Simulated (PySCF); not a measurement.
# SVWN5/def2-TZVP (core potential) run of SnSe (SMILES [Se][Sn])

What is the energy change on altering one bond length of SnSe at SVWN5/def2-TZVP (core potential)? 

The calculation is run with PySCF 2.14.0.

1 further run of the same task is left out (set aside as unsound or not needed). Runs told in other sessions of the task aren't counted.

### 1 Starting point

SnSe has 2 atoms, charge 0, and is taken as a singlet. As SMILES, `[Se][Sn]`. Geometry: a GFN2-xTB relaxation, a rough one for these elements and not checked as a minimum.

Bond lengths: Se1–Sn2 2.338 Å.

### 2 A single-point energy at SVWN5/def2-TZVP (core potential)

Contents of input.py:

```python
from pyscf import gto, dft

system = gto.M(
    atom='Se 0.000000 0.000000 0.000000; Sn 0.000000 0.000000 2.338340',
    max_memory=1860,
    basis='def2-tzvp',
    ecp={'Sn': 'def2-svp'},
    verbose=3,
)

mf = dft.RKS(system)
mf.xc = 'svwn'
mf.conv_tol = 1e-10
mf.grids.level = 5
mf.kernel()
if not mf.converged:
    mf = mf.newton().run(mf.mo_coeff, mf.mo_occ)

e_tot = mf.e_tot
print('Final energy', e_tot)
```

Launch:

```bash
$ OMP_NUM_THREADS=1 python input.py
```

What it wrote:

```text
<dir> SyntaxWarning: invalid escape sequence '\W'
  S = {(paw_set(r)[0], bool(re.search(r"spin_orbit\W+true|paw_fr", str((r.get("files") or {}).get("input") or "")) or re.search("(?i)spin.orbit\W+(value\W+)?(true|yes)|value\W+spin-orbit", json.dumps(r.get("inputs"), default=str)))) for r in records}
converged SCF energy = -2612.18393537903
Final energy -2612.1839353790333
```

It took 7.5 s on 1 thread of Arm Neoverse V1, shared host; peak memory 0.32 GiB.

### 3 The distorted shape, same level

Contents of job.py:

```python
from pyscf import gto, dft

mol = gto.M(
    atom='''
Se   0.000000   0.000000  -0.350760
Sn   0.000000   0.000000   2.338340
''',
    basis='def2-tzvp',
    verbose=4,
    max_memory=1860,
    ecp={'Sn': 'def2-svp'},
)

myscf = dft.RKS(mol, xc='svwn')
myscf.conv_tol = 1e-10
myscf.grids.level = 5
myscf.kernel()
if not myscf.converged:
    myscf = myscf.newton().run(myscf.mo_coeff, myscf.mo_occ)

e_final = myscf.e_tot
print('Final energy', e_final)
```

Launch:

```bash
$ OMP_NUM_THREADS=1 python job.py
```

What it wrote:

```text
<dir> SyntaxWarning: invalid escape sequence '\W'
  S = {(paw_set(r)[0], bool(re.search(r"spin_orbit\W+true|paw_fr", str((r.get("files") or {}).get("input") or "")) or re.search("(?i)spin.orbit\W+(value\W+)?(true|yes)|value\W+spin-orbit", json.dumps(r.get("inputs"), default=str)))) for r in records}

PySCF version 2.14.0

[INPUT] num. atoms = 2
[INPUT] num. electrons = 56
[INPUT] charge = 0
[INPUT] spin (= nelec alpha-beta = 2S) = 0
[INPUT] symmetry False subgroup None
[INPUT] Mole.unit = angstrom
[INPUT] Symbol           X                Y                Z      unit          X                Y                Z       unit  Magmom
[INPUT]  1 Se     0.000000000000   0.000000000000  -0.350760000000 AA    0.000000000000   0.000000000000  -0.662840335452 Bohr   0.0
[INPUT]  2 Sn     0.000000000000   0.000000000000   2.338340000000 AA    0.000000000000   0.000000000000   4.418822186115 Bohr   0.0

nuclear repulsion = 147.195921969492
number of shells = 32
number of NR pGTOs = 194
number of NR cGTOs = 98
basis = def2-tzvp
ecp = {'Sn': 'def2-svp'}

******** <class 'pyscf.dft.rks.RKS'> ********
method = RKS
initial guess = minao
damping factor = 0
level_shift factor = 0
DIIS = <class 'pyscf.scf.diis.CDIIS'>
diis_start_cycle = 1
diis_space = 8
diis_damp = 0
SCF conv_tol = 1e-10
SCF conv_tol_grad = None
SCF max_cycles = 50
direct_scf = True
direct_scf_tol = 1e-13
XC library pyscf.dft.libxc version 7.0.0
    S. Lehtola, C. Steigemann, M. J.T. Oliveira, and M. A.L. Marques.,  SoftwareX 7, 1–5 (2018)
XC functionals = svwn
    P. A. M. Dirac.,  Math. Proc. Cambridge Philos. Soc. 26, 376 (1930)
    F. Bloch.,  Z. Phys. 57, 545 (1929)
    S. H. Vosko, L. Wilk, and M. Nusair.,  Can. J. Phys. 58, 1200 (1980)
radial grids:
    Treutler-Ahlrichs [JCP 102, 346 (1995); DOI:10.1063/1.469408] (M4) radial grids

becke partition: Becke, JCP 88, 2547 (1988); DOI:10.1063/1.454033
pruning grids: <function nwchem_prune>
grids dens level: 5
symmetrized grids: False
atomic radii adjust function: <function treutler_atomic_radii_adjust>
small_rho_cutoff = 0
Set gradient conv threshold to 1e-05
Initial guess from minao.
tot grids = 91744
init E= -2574.61129363709
  HOMO = -0.671275402827884  LUMO = -0.483132950418791  gap/eV = 5.11962
cycle= 1 E= -2607.36671588689  delta_E= -32.8  |g|= 3.76  |ddm|= 30.2
  HOMO = -0.297020395515205  LUMO = -0.133113311312598  gap/eV = 4.46014
cycle= 2 E= -2533.95518024639  delta_E= 73.4  |g|= 10.7  |ddm|= 15.2
  HOMO = -0.196332526747227  LUMO = -0.0190575709280767  gap/eV = 4.82390
cycle= 3 E= -2611.22339359419  delta_E= -77.3  |g|=  1.5  |ddm|= 11.9
  HOMO = -0.122057708699935  LUMO = -0.0382687608614972  gap/eV = 2.28001
cycle= 4 E= -2610.28233301793  delta_E= 0.941  |g|= 2.02  |ddm|= 3.52
  HOMO = -0.235733260931331  LUMO = -0.0814620397913527  gap/eV = 4.19793
cycle= 5 E= -2611.80195585991  delta_E= -1.52  |g|= 0.796  |ddm|= 2.74
  HOMO = -0.205752378491439  LUMO = -0.145111835142032  gap/eV = 1.65011
cycle= 6 E= -2612.01047601483  delta_E= -0.209  |g|= 0.578  |ddm|= 1.84
  HOMO = -0.205484495995878  LUMO = -0.145576381073386  gap/eV = 1.63018
cycle= 7 E= -2612.13079044232  delta_E= -0.12  |g|= 0.243  |ddm|= 0.357
  HOMO = -0.206181205698469  LUMO = -0.147257446984531  gap/eV = 1.60340
cycle= 8 E= -2612.04268182428  delta_E= 0.0881  |g|= 0.52  |ddm|= 0.297
  HOMO = -0.205732686751943  LUMO = -0.147167760943787  gap/eV = 1.59363
cycle= 9 E= -2612.02653719168  delta_E= 0.0161  |g|= 0.557  |ddm|= 0.0337
  HOMO = -0.211276818918054  LUMO = -0.145628659475946  gap/eV = 1.78638
cycle= 10 E= -2612.15271098198  delta_E= -0.126  |g|= 0.0596  |ddm|= 0.471
  HOMO = -0.212663438750157  LUMO = -0.14537902706146  gap/eV = 1.83090
cycle= 11 E= -2612.15413686769  delta_E= -0.00143  |g|= 0.00679  |ddm|= 0.0545
  HOMO = -0.212174840452075  LUMO = -0.144898314478379  gap/eV = 1.83069
cycle= 12 E= -2612.15414534354  delta_E= -8.48e-06  |g|= 0.0053  |ddm|= 0.00563
  HOMO = -0.212361462714934  LUMO = -0.144925607559008  gap/eV = 1.83502
cycle= 13 E= -2612.15415781892  delta_E= -1.25e-05  |g|= 0.00103  |ddm|= 0.00468
  HOMO = -0.212390122502043  LUMO = -0.144903308201611  gap/eV = 1.83641
cycle= 14 E= -2612.15415823442  delta_E= -4.15e-07  |g|= 0.000361  |ddm|= 0.00153
  HOMO = -0.212381167710997  LUMO = -0.144908221874326  gap/eV = 1.83603
cycle= 15 E= -2612.15415829421  delta_E= -5.98e-08  |g|= 1.53e-05  |ddm|= 0.000414
  HOMO = -0.212381453211188  LUMO = -0.144907889377454  gap/eV = 1.83605
cycle= 16 E= -2612.15415829431  delta_E= -1.07e-10  |g|= 9.74e-07  |ddm|= 1.71e-05
  HOMO = -0.212381521924212  LUMO = -0.144907935575189  gap/eV = 1.83605
cycle= 17 E= -2612.15415829431  delta_E= 7.28e-12  |g|= 1.75e-07  |ddm|= 1.01e-06
  HOMO = -0.21238153416319  LUMO = -0.144907906090565  gap/eV = 1.83605
Extra cycle  E= -2612.15415829431  delta_E= -1.82e-12  |g|= 1.22e-06  |ddm|= 1.53e-06
converged SCF energy = -2612.15415829431
Final energy -2612.154158294309
```

Run time: 8.4 s. Hardware: 1 thread of Arm Neoverse V1, shared host; peak memory 0.32 GiB.

### 4 Results

Level: SVWN5/def2-TZVP (core potential).

| quantity | value |
| --- | --- |
| first shape: total energy | -2612.18394 Eh |
| first shape: dipole moment | 2.80 D |
| first shape: HOMO energy | -6.31 eV |
| first shape: LUMO energy | -3.42 eV |
| first shape: HOMO–LUMO gap | 2.89 eV |
| distorted shape: total energy | -2612.15416 Eh |
| distorted shape: dipole moment | 4.01 D |
| distorted shape: HOMO energy | -5.78 eV |
| distorted shape: LUMO energy | -3.94 eV |
| distorted shape: HOMO–LUMO gap | 1.84 eV |
| energy change with the Se1–Sn2 bond stretched from 2.338 to 2.689 Å | 0.810 eV |

With the Se1–Sn2 bond stretched from 2.338 to 2.689 Å the energy rises by 0.81 eV (78.2 kJ/mol). The first shape isn't relaxed at this level, so the change isn't measured from a minimum.
